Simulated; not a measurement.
# Al2O3: a test of stability by relaxation, part 2 of 4

This session takes Al2O3 and sets out to relax the cell and disturb the structure and relax it again.

DFT PBEsol, scalar-relativistic, plane waves, PAW.

### 3 Full relaxation

The input, input.yaml:

```yaml
crystal:
  lattice:
    - [3.017482544, 0.0, 0.0]
    - [-1.508741272, 2.6132165386, 0.0]
    - [0.0, 0.0, 7.5746360022]
  atoms:
    - { symbol: Al, position: [0.0, 0.0, 0.277951] }
    - { symbol: Al, position: [0.0, 0.0, 0.722049] }
    - { symbol: O, position: [0.33333333, 0.66666667, 0.199454] }
    - { symbol: O, position: [0.66666667, 0.33333333, 0.800546] }
    - { symbol: O, position: [0.0, 0.0, 0.5] }
basis:
  ecutwfc: 420
kpoints:
  mp_grid: { grid: [12, 12, 4] }
hamiltonian:
  xc: pbesol
scf:
  occupations: { method: gaussian, width: 0.02 }
output:
  forces: true
  stress: true
  eigenvalues: true
  write_density: true
  write_potential: true
  elf: true
  volumetric_format: npy
relax:
  adjacent_minimum: "off"
  f_tol: 0.005
  max_steps: 80
  cell: { stress_tol: 0.05 }
```

Started as:

```console
> dft run input.yaml --threads 1 --pin off --max-ram 2560MiB --backend cpu --events-out ev --progress --plain --runs-dir out
```

The log of the run:

```text
Warning: RAYON_NUM_THREADS=1 ignored (pool sized by the plan → 1); use --threads N
Engine: dft, aarch64-unknown-linux-gnu
Pseudopotentials: kind: paw
Pseudopotential: Al, paw, valence charge 3, recommended cutoff 420 eV (normal), Al.paw
Pseudopotential: O, paw, valence charge 6, recommended cutoff 420 eV (normal), O.paw
Functional definition: PBEsol
  exchange = pbesol_x
  correlation = pbesol_c
Crystal: 5 atoms, lattice volume = 59.729 Å³
Basis set: ecut = 420 eV, 1165 PW (Γ), exchange–correlation on 48×48×108 points (8 copies of the dense FFT grid, shifted against one another)
Bands: 17, of which v1, the nominal top of the filled ones, is band 12 counted from 1 (11 counted from 0)
Symmetry: 12 space group operations
Space group: P-3m1 (ITA 164), of the structure as read, at distance tolerance 3.9e-5 Å
k-points: 69 of 576
Non-local potential: Al, projectors of the file, l = 0: 2, l = 1: 2, l = 2: 1
Non-local potential: O, projectors of the file, l = 0: 2, l = 1: 2, l = 2: 1
PAW form: soft (Blöchl's): semilocal exchange-correlation on the pseudo side does not see the compensation charge
PAW frozen core: Al, regenerated for the run's functional, and the local potential with it (the file was generated under x = pbe(κ = 0.804, μ = 0.2195149727645171), c = pbe(β = 0.06672455060314922))
PAW frozen core: O, regenerated for the run's functional, and the local potential with it (the file was generated under x = pbe(κ = 0.804, μ = 0.2195149727645171), c = pbe(β = 0.06672455060314922))
PAW one-centre angular grid: Al, 110 points (default); XC on 64 Gauss nodes
PAW one-centre angular grid: O, 110 points (default); XC on 64 Gauss nodes
Initial density: superposition of atomic densities (neutral atoms: chi_scale 0, normalization atom), corrected by the library's trained network
Initial wavefunctions: pseudopotential atomic-orbital guess
Functional: x = pbesol(κ = 0.804, μ = 0.12345679012345678), c = pbesol(β = 0.046)
SCF iter   1: F=—  HF=-2737.867683 eV  |F-HF|=—  |Δ(HF+E_count)|=         —  Δρ=1.41e-2  dr2=1.01e-1  ethr=1.77e-3  ⟨swp⟩=6.2  Hψ=7119  notcnv=0
preconditioner: auto → none  [insulator: Δε(μ)=2.149 eV  Ē_g=14.794 eV  σ=0.020 eV  W_gap=1.00  n_scr=4 (ndim 8)  ℏωp=23.5 eV  f_vac=0.037  D(μ)=0.00/eV (n_scr^D=0)  ε∞_Penn≈3.5]
SCF iter   2: F=—  HF=-2737.844964 eV  |F-HF|=—  |Δ(HF+E_count)|=   2.27e-2  Δρ=7.03e-3  dr2=1.97e-2  ethr=4.21e-4  ⟨swp⟩=2.1  Hψ=2664  notcnv=0  defer=69
SCF iter   3: F=—  HF=-2737.839177 eV  |F-HF|=—  |Δ(HF+E_count)|=   5.79e-3  Δρ=8.78e-4  dr2=2.61e-4  ethr=8.23e-5  ⟨swp⟩=2.0  Hψ=1993  notcnv=0  defer=69
SCF iter   4: F=—  HF=-2737.839333 eV  |F-HF|=—  |Δ(HF+E_count)|=   1.56e-4  Δρ=5.03e-4  dr2=1.41e-4  ethr=1.09e-6  ⟨swp⟩=2.4  Hψ=1989  notcnv=0  defer=69
SCF iter   5: F=—  HF=-2737.839310 eV  |F-HF|=—  |Δ(HF+E_count)|=   2.32e-5  Δρ=1.17e-4  dr2=3.86e-6  ethr=5.86e-7  ⟨swp⟩=2.2  Hψ=1770  notcnv=0  defer=69
SCF iter   6: F=—  HF=-2737.839497 eV  |F-HF|=—  |Δ(HF+E_count)|=   1.87e-4  Δρ=2.07e-5  dr2=1.18e-7  ethr=1.61e-8  ⟨swp⟩=2.0  Hψ=1799  notcnv=0  defer=69
SCF iter   7: F=-2737.839497 eV  HF=-2737.839497 eV  |F-HF|=6.61e-9  |Δ(HF+E_count)|=   1.35e-7  Δρ=4.72e-6  dr2=7.36e-9  ethr=4.17e-10  ⟨swp⟩=12.5  Hψ=8388  notcnv=0
SCF 1 converged in 7 iterations: F = -2737.839497 eV  dr2 = 7.36e-9
relax step   1: F+E_penalty+E_count = -2737.83949667 eV  Δ(F+E_penalty+E_count) = +0.000e0 eV  max|allowed force component| = 1.850e-1 eV/Å  Δτ_max = 0.0000 Å  P = -3.727 GPa  Ω = 59.729 Å³  (7 SCF iters, dr2 threshold 1.00e-7 eV, accepted)
Crystal: 5 atoms, lattice volume = 59.972 Å³
Basis set: ecut = 420 eV, 1153 PW (Γ), exchange–correlation on 48×48×108 points (8 copies of the dense FFT grid, shifted against one another)
Initial density: handed on by an earlier stage of this run
Initial wavefunctions: those handed on with the density
iter 1 solved again at ethr=2.70e-5 eV; its pass at ethr=3.10e-3 eV (dr2=6.48e-3 eV) is discarded
SCF iter   1: F=—  HF=-2737.854532 eV  |F-HF|=—  |Δ(HF+E_count)|=         —  Δρ=4.65e-3  dr2=6.69e-3  ethr=2.70e-5  ⟨swp⟩=1.7  Hψ=7534  notcnv=0
preconditioner: auto → none  [insulator: Δε(μ)=2.314 eV  Ē_g=14.993 eV  σ=0.020 eV  W_gap=1.00  n_scr=4 (ndim 8)  ℏωp=23.5 eV  f_vac=0.071  D(μ)=0.00/eV (n_scr^D=0)  ε∞_Penn≈3.5]
SCF iter   2: F=—  HF=-2737.853810 eV  |F-HF|=—  |Δ(HF+E_count)|=   7.21e-4  Δρ=2.16e-3  dr2=1.13e-3  ethr=2.70e-5  ⟨swp⟩=2.2  Hψ=2071  notcnv=0
SCF iter   3: F=—  HF=-2737.854063 eV  |F-HF|=—  |Δ(HF+E_count)|=   2.53e-4  Δρ=9.79e-4  dr2=2.88e-4  ethr=4.73e-6  ⟨swp⟩=2.0  Hψ=2108  notcnv=0
SCF iter   4: F=—  HF=-2737.853986 eV  |F-HF|=—  |Δ(HF+E_count)|=   7.70e-5  Δρ=2.68e-4  dr2=3.92e-5  ethr=1.20e-6  ⟨swp⟩=2.0  Hψ=1823  notcnv=0
SCF iter   5: F=—  HF=-2737.853985 eV  |F-HF|=—  |Δ(HF+E_count)|=   1.47e-6  Δρ=1.04e-4  dr2=3.76e-6  ethr=1.63e-7  ⟨swp⟩=2.1  Hψ=1735  notcnv=0
SCF iter   6: F=-2737.853985 eV  HF=-2737.853985 eV  |F-HF|=1.16e-7  |Δ(HF+E_count)|=   1.51e-7  Δρ=2.52e-5  dr2=4.04e-7  ethr=2.08e-9  ⟨swp⟩=7.4  Hψ=7916  notcnv=0
SCF 2 converged in 6 iterations: F = -2737.853985 eV  dr2 = 4.04e-7
relax step   2: F+E_penalty+E_count = -2737.85398503 eV  Δ(F+E_penalty+E_count) = -1.449e-2 eV  max|allowed force component| = 1.427e-1 eV/Å  Δτ_max = 0.0340 Å  P = -1.973 GPa  Ω = 59.972 Å³  energy of the carried Pulay correction = -9.847e-4 eV  (6 SCF iters, dr2 threshold 5.00e-7 eV, accepted)
Crystal: 5 atoms, lattice volume = 60.005 Å³
Basis set: ecut = 420 eV, 1141 PW (Γ), exchange–correlation on 48×48×108 points (8 copies of the dense FFT grid, shifted against one another)
iter 1 solved again at ethr=2.58e-5 eV; its pass at ethr=3.10e-3 eV (dr2=6.20e-3 eV) is discarded
SCF iter   1: F=—  HF=-2737.860452 eV  |F-HF|=—  |Δ(HF+E_count)|=         —  Δρ=4.20e-3  dr2=6.36e-3  ethr=2.58e-5  ⟨swp⟩=2.0  Hψ=7458  notcnv=0
preconditioner: auto → none  [insulator: Δε(μ)=2.417 eV  Ē_g=15.087 eV  σ=0.020 eV  W_gap=1.00  n_scr=4 (ndim 8)  ℏωp=23.5 eV  f_vac=0.086  D(μ)=0.00/eV (n_scr^D=0)  ε∞_Penn≈3.4]
SCF iter   2: F=—  HF=-2737.859230 eV  |F-HF|=—  |Δ(HF+E_count)|=   1.22e-3  Δρ=1.78e-3  dr2=8.34e-4  ethr=2.58e-5  ⟨swp⟩=2.3  Hψ=2134  notcnv=0
SCF iter   3: F=—  HF=-2737.859281 eV  |F-HF|=—  |Δ(HF+E_count)|=   5.12e-5  Δρ=9.12e-4  dr2=1.91e-4  ethr=3.48e-6  ⟨swp⟩=2.0  Hψ=1959  notcnv=0
SCF iter   4: F=—  HF=-2737.859094 eV  |F-HF|=—  |Δ(HF+E_count)|=   1.87e-4  Δρ=2.93e-4  dr2=3.02e-5  ethr=7.97e-7  ⟨swp⟩=2.0  Hψ=1893  notcnv=0
SCF iter   5: F=—  HF=-2737.859091 eV  |F-HF|=—  |Δ(HF+E_count)|=   3.16e-6  Δρ=6.09e-5  dr2=2.57e-6  ethr=1.26e-7  ⟨swp⟩=2.0  Hψ=1863  notcnv=0
SCF iter   6: F=-2737.859091 eV  HF=-2737.859091 eV  |F-HF|=1.75e-7  |Δ(HF+E_count)|=   1.24e-7  Δρ=3.40e-5  dr2=4.65e-7  ethr=2.08e-9  ⟨swp⟩=11.0  Hψ=9163  notcnv=0
SCF 3 converged in 6 iterations: F = -2737.859091 eV  dr2 = 4.65e-7
relax step   3: F+E_penalty+E_count = -2737.85909104 eV  Δ(F+E_penalty+E_count) = -5.106e-3 eV  max|allowed force component| = 2.624e-2 eV/Å  Δτ_max = 0.0309 Å  P = +0.047 GPa  Ω = 60.005 Å³  energy of the carried Pulay correction = -1.117e-3 eV  (6 SCF iters, dr2 threshold 5.00e-7 eV, accepted)
[... from here on, the SCF cycles and remarks between the steps are left out ...]
relax step   4: F+E_penalty+E_count = -2737.85945892 eV  Δ(F+E_penalty+E_count) = -3.679e-4 eV  max|allowed force component| = 4.068e-3 eV/Å  Δτ_max = 0.0037 Å  P = -0.014 GPa  Ω = 59.922 Å³  energy of the carried Pulay correction = -7.805e-4 eV  (5 SCF iters, dr2 threshold 4.30e-8 eV, accepted)
relax step   5: F+E_penalty+E_count = -2737.85944730 eV  Δ(F+E_penalty+E_count) = +1.162e-5 eV  max|allowed force component| = 4.496e-4 eV/Å  Δτ_max = 0.0003 Å  P = -0.003 GPa  Ω = 59.925 Å³  energy of the carried Pulay correction = -7.935e-4 eV  (4 SCF iters, dr2 threshold 8.20e-9 eV, accepted)
relax step   6: F+E_penalty+E_count = -2737.86128481 eV  Δ(F+E_penalty+E_count) = -1.838e-3 eV  max|allowed force component| = 1.517e-3 eV/Å  Δτ_max = 0.0000 Å  P = +0.037 GPa  Ω = 59.925 Å³  stress off target by 2.36e-1 GPa  SCF on the basis re-selected at this cell (its energy is not comparable with the rows above)  (7 SCF iters)
relax step   7: F+E_penalty+E_count = -2737.86019598 eV  Δ(F+E_penalty+E_count) = +1.089e-3 eV  max|allowed force component| = 2.126e-3 eV/Å  Δτ_max = 0.0150 Å  P = +0.091 GPa  Ω = 60.306 Å³  energy of the carried Pulay correction = -1.553e-3 eV  (6 SCF iters, dr2 threshold 1.39e-7 eV, accepted)
relax step   8: F+E_penalty+E_count = -2737.85879223 eV  Δ(F+E_penalty+E_count) = +1.404e-3 eV  max|allowed force component| = 3.951e-3 eV/Å  Δτ_max = 0.0126 Å  P = +0.036 GPa  Ω = 60.667 Å³  energy of the carried Pulay correction = -3.102e-3 eV  (7 SCF iters, dr2 threshold 2.46e-8 eV, accepted)
relax step   9: F+E_penalty+E_count = -2737.86215913 eV  Δ(F+E_penalty+E_count) = -3.367e-3 eV  max|allowed force component| = 4.442e-3 eV/Å  Δτ_max = 0.0000 Å  P = +0.060 GPa  Ω = 60.667 Å³  stress off target by 1.51e-1 GPa  SCF on the basis re-selected at this cell (its energy is not comparable with the rows above)  (7 SCF iters)
relax step  10: F+E_penalty+E_count = -2737.86050668 eV  Δ(F+E_penalty+E_count) = +1.652e-3 eV  max|allowed force component| = 4.293e-3 eV/Å  Δτ_max = 0.0159 Å  P = -0.031 GPa  Ω = 61.123 Å³  energy of the carried Pulay correction = -1.795e-3 eV  (6 SCF iters, dr2 threshold 5.69e-8 eV, accepted)
relax step  11: F+E_penalty+E_count = -2737.86247516 eV  Δ(F+E_penalty+E_count) = -1.968e-3 eV  max|allowed force component| = 4.382e-3 eV/Å  Δτ_max = 0.0000 Å  P = +0.025 GPa  Ω = 61.123 Å³  stress off target by 7.62e-2 GPa  SCF on the basis re-selected at this cell (its energy is not comparable with the rows above)  (6 SCF iters)
relax step  12: F+E_penalty+E_count = -2737.86198402 eV  Δ(F+E_penalty+E_count) = +4.911e-4 eV  max|allowed force component| = 6.426e-4 eV/Å  Δτ_max = 0.0051 Å  P = +0.025 GPa  Ω = 61.262 Å³  energy of the carried Pulay correction = -5.456e-4 eV  (6 SCF iters, dr2 threshold 1.45e-8 eV, accepted)
relax step  13: F+E_penalty+E_count = -2737.86128677 eV  Δ(F+E_penalty+E_count) = +6.972e-4 eV  max|allowed force component| = 7.362e-4 eV/Å  Δτ_max = 0.0063 Å  P = +0.007 GPa  Ω = 61.443 Å³  energy of the carried Pulay correction = -1.269e-3 eV  (8 SCF iters, accepted)
relax step  14: F+E_penalty+E_count = -2737.86252005 eV  Δ(F+E_penalty+E_count) = -1.233e-3 eV  max|allowed force component| = 7.524e-4 eV/Å  Δτ_max = 0.0000 Å  P = +0.024 GPa  Ω = 61.443 Å³  stress off target by 5.41e-2 GPa  SCF on the basis re-selected at this cell (its energy is not comparable with the rows above)  (6 SCF iters)
relax step  15: F+E_penalty+E_count = -2737.86167475 eV  Δ(F+E_penalty+E_count) = +8.453e-4 eV  max|allowed force component| = 8.327e-4 eV/Å  Δτ_max = 0.0078 Å  P = +0.013 GPa  Ω = 61.665 Å³  energy of the carried Pulay correction = -8.852e-4 eV  (7 SCF iters, dr2 threshold 7.31e-9 eV, accepted)
iter 1 solved again at ethr=1.54e-7 eV; its pass at ethr=3.10e-3 eV (dr2=3.69e-5 eV) is discarded
SCF iter   1: F=—  HF=-2737.862825 eV  |F-HF|=—  |Δ(HF+E_count)|=         —  Δρ=6.85e-5  dr2=1.81e-7  ethr=1.54e-7  ⟨swp⟩=3.0  Hψ=10520  notcnv=0
preconditioner: auto → none  [insulator: Δε(μ)=2.399 eV  Ē_g=15.007 eV  σ=0.020 eV  W_gap=1.00  n_scr=4 (ndim 8)  ℏωp=23.2 eV  f_vac=0.112  D(μ)=0.00/eV (n_scr^D=0)  ε∞_Penn≈3.4]
SCF iter   2: F=—  HF=-2737.862591 eV  |F-HF|=—  |Δ(HF+E_count)|=   2.34e-4  Δρ=3.38e-5  dr2=6.61e-8  ethr=7.54e-10  ⟨swp⟩=2.0  Hψ=2003  notcnv=0
SCF iter   3: F=—  HF=-2737.862601 eV  |F-HF|=—  |Δ(HF+E_count)|=   9.78e-6  Δρ=1.54e-5  dr2=2.06e-8  ethr=2.76e-10  ⟨swp⟩=2.0  Hψ=1851  notcnv=0
SCF iter   4: F=—  HF=-2737.862603 eV  |F-HF|=—  |Δ(HF+E_count)|=   2.14e-6  Δρ=3.21e-6  dr2=3.82e-9  ethr=8.57e-11  ⟨swp⟩=2.0  Hψ=1863  notcnv=0
SCF iter   5: F=—  HF=-2737.862603 eV  |F-HF|=—  |Δ(HF+E_count)|=   3.44e-8  Δρ=7.11e-7  dr2=2.01e-10  ethr=1.59e-11  ⟨swp⟩=2.0  Hψ=1757  notcnv=0
SCF iter   6: F=-2737.862603 eV  HF=-2737.862603 eV  |F-HF|=5.98e-10  |Δ(HF+E_count)|=  2.73e-10  Δρ=3.40e-7  dr2=1.69e-11  ethr=1.00e-12  ⟨swp⟩=6.0  Hψ=5234  notcnv=0
SCF 16 converged in 6 iterations: F = -2737.862603 eV  dr2 = 1.69e-11
relax step  16: F+E_penalty+E_count = -2737.86260285 eV  Δ(F+E_penalty+E_count) = -9.281e-4 eV  max|allowed force component| = 7.862e-4 eV/Å  Δτ_max = 0.0000 Å  P = +0.019 GPa  Ω = 61.665 Å³  stress off target by 4.90e-2 GPa  SCF on the basis re-selected at this cell (its energy is not comparable with the rows above)  (6 SCF iters)
basis re-selected at this cell: Δ(F+E_penalty+E_count) = -9.281e-4 eV, ΔP = +0.006 GPa vs the last step (what re-selecting the basis moved, of the pressure what is left beyond the Pulay correction that the steps carried, after the strain that the cell walked since its last selection, with what the two solves' SCF thresholds leave and, on support functions, any second-order correction that the steps lacked; it is no measure of the basis error at this ecutwfc). This SCF's stress stands 4.90e-2 GPa from its target on what of the cell is left free (relax.cell.stress_tol is 5.00e-2 GPa) and its largest allowed force component is 7.86e-4 eV/Å (relax.f_tol is 5.00e-3 eV/Å): within both
SCF converged after 6 iterations
Free energy (F): -2737.862603 eV
Harris-Foulkes:  -2737.862603 eV  (|F-HF|=5.98e-10)
Internal energy: -2737.862603 eV  (E = F + TS)
E sigma→0 (E₀):  -2737.862603 eV
Fermi energy:    5.729515 eV
--- Per-component energies (eV) ---
  E_band       = -70.381645
  E_kinetic    = 581.762151
  E_local      = -1471.991551  (includes V_loc(G=0)·N_el)
  E_nonlocal   = 165.181920
  E_hartree    = 556.504017
  E_xc         = -299.502429
  E_vxc        = -341.460807  (∫ρ·V_xc dr)
  E_paw        = -1368.871005  (= ΣΔE_a)
  E_vpaw       = -116.888942  (= ΣTr[D̂ρ^β])
  E_aug_tail   = 0.007569  (compensation charges beyond the density's cutoff)
  E_ewald      = -901.097417
  E_core_change = 0.144142  (= ΣΔE_core)
  E_smearing   = -0.000000  (= −TS)
  E_closure    = 0.000000  (closes the sum)
  Σ components = -2737.862603   (vs F -2737.862603, Δ=0.00e0)
--- Forces (eV/Å), atoms counted from 1 ---
  atom   1  Al    -0.00000000     0.00000000    -0.00072793
  atom   2  Al     0.00000000    -0.00000000     0.00072793
  atom   3  O      0.00000000    -0.00000000    -0.00078623
  atom   4  O     -0.00000000     0.00000000     0.00078623
  atom   5  O      0.00000000    -0.00000000     0.00000000
  max |Σ_I F_I| component: 1.85e-17 eV/Å
--- Stress (GPa, compression-positive) ---
        0.003325       0.000000      -0.000000
       -0.000000       0.003325       0.000000
       -0.000000       0.000000       0.049029
  P = ⅓ Tr σ = 0.0186 GPa (0.186 kbar)
--- Band table (eV; the first three rows and the last of 69) ---
  k-point 0: bands = ["-15.1076", "-14.9600", "-12.3309", "-1.4898", "0.0966", "0.7775", "0.7775", "0.7782", "0.7782", "1.9657", "4.5300", "4.5300", "6.9287", "8.7397", "11.6044", "14.1584", "14.8836"]
  k-point 1: bands = ["-15.0946", "-14.9745", "-12.3287", "-1.5601", "0.3134", "0.7738", "0.7738", "0.7819", "0.7819", "1.7638", "4.5299", "4.5299", "7.1879", "8.4402", "11.9040", "13.4518", "15.6335"]
  k-point 2: bands = ["-15.0773", "-14.9932", "-12.3265", "-1.6220", "0.5893", "0.7724", "0.7724", "0.7836", "0.7836", "1.4973", "4.5299", "4.5299", "7.7606", "7.8363", "12.5888", "12.5993", "16.2295"]
  k-point 68: bands = ["-14.0020", "-14.0020", "-11.8030", "-2.0545", "-1.7285", "-1.7285", "-1.5173", "0.9054", "0.9960", "0.9960", "2.9843", "2.9843", "11.2109", "11.2109", "12.6011", "14.5520", "15.2413"]
--- Relaxed structure (11 steps of the walk, 11 accepted, 5 SCFs on fresh bases) ---
  F+E_penalty+E_count = -2737.86260285 eV   max|allowed force component| = 7.862e-4 eV/Å   (the final SCF, on the basis selected at the relaxed cell)
  cell:  # Å, volume = 61.6652 Å³
    - [2.9885025275382473, -5.669289520945175e-32, 1.6610608288266066e-17]
    - [-1.4942512637691236, 2.588119108122126, -8.305304144133036e-18]
    - [4.1696781911280124e-17, -7.166727308821915e-32, 7.9726373128468895]
  atoms:
    - { symbol: Al, position: [4.000651165496698e-18, 4.5800295183535785e-32, 0.29038280202806216] }
    - { symbol: Al, position: [-4.0006511654967015e-18, -4.4616821750597516e-32, 0.7096171979719379] }
    - { symbol: O, position: [0.33333333333333337, 0.6666666666666667, 0.21584826157418371] }
    - { symbol: O, position: [0.6666666666666667, 0.33333333333333337, 0.7841517384258163] }
    - { symbol: O, position: [-1.5407439555097887e-33, -7.946888890297556e-34, 0.5] }
```

It took 68 s on 1 thread of Arm Neoverse V2, shared host; peak memory 0.36 GiB.

Step by step:

```
step  E - E(step 1) (eV/cell)  largest force component (eV/Å)  pressure (GPa)  volume (Å³)
   1                   0.0000                          0.1850           -3.73        59.73
   2                  -0.0145                          0.1427           -1.97        59.97
   3                  -0.0196                          0.0262            0.05        60.00
   4                  -0.0200                          0.0041           -0.01        59.92
   5                  -0.0199                          0.0004            0.00        59.92
   6                  -0.0218                          0.0015            0.04        59.92
   7                  -0.0207                          0.0021            0.09        60.31
   8                  -0.0193                          0.0040            0.04        60.67
   9                  -0.0227                          0.0044            0.06        60.67
  10                  -0.0210                          0.0043           -0.03        61.12
  11                  -0.0230                          0.0044            0.03        61.12
  12                  -0.0225                          0.0006            0.02        61.26
  13                  -0.0218                          0.0007            0.01        61.44
  14                  -0.0230                          0.0008            0.02        61.44
  15                  -0.0222                          0.0008            0.01        61.67
  16                  -0.0231                          0.0008            0.02        61.67
```

Step 1 is the start. Steps 6, 9, 11, 14, 16 each repeat the geometry before them on a plane-wave basis chosen anew, so the energy can jump there without any move. The walk judges its steps with a correction for the finite basis (Pulay term) that this column leaves out, so accepted steps can climb here and lower ones be refused.

|  | before | after | change |
| --- | --- | --- | --- |
| a (Å) | 3.017 | 2.989 | -1.0 % |
| b (Å) | 3.017 | 2.989 | -1.0 % |
| c (Å) | 7.575 | 7.973 | +5.3 % |
| volume (Å³/atom) | 11.95 | 12.33 | +3.2 % |
| shortest distance (Å) | 1.682 | 1.671 | -0.6 % |
| space group (0.01 Å) | P-3m1 | P-3m1 | same |

The run keeps the 12 symmetry operations of the start, so it could not have lowered the symmetry.

Density in a lattice plane of the grid's cell (edges 2.99 and 7.97 Å, at 0.000 of the third edge), which holds Al and O.

Ten even steps from ' ' (0.01 e/Å³) to '@' (7.67 e/Å³):
```
                
                
                
                
                
                
                
..              
++--          --
@@**..      ..**
++--          --
..              
                
                
                
                
                
                
                
                
```
Columns run along the first of these edges and rows up along the second, over one cell in 8 and 20 even steps from the bottom left corner. Atoms in the plane (fractional): Al at (0.00, 0.29), Al at (1.00, 0.71), O at (1.00, 0.50).

ELF in the same plane.

Ten even steps from '0' (0.00) to '9' (0.82):
```
00000000
00134310
01467641
01688861
00588850
00256520
01111111
99610169
89930399
28940498
89930399
99610169
01111111
00256520
00588850
01688861
01467641
00134310
00000000
00000000
```
Columns run along the first of these edges and rows up along the second, over one cell in 8 and 20 even steps from the bottom left corner. Atoms in the plane (fractional): Al at (0.00, 0.29), Al at (1.00, 0.71), O at (1.00, 0.50).

Both are smooth fields of the valence electrons: close to the nuclei they are not physical.

The highest ELF values outside the cores: 0.86 beside O, off the lines to its neighbours, 0.7 Å from O; 0.86 on the O–Al line, 0.7 Å from O; 0.86 in the shell around O, 0.7 Å from O.

(Part 2 of 4 ends here.)
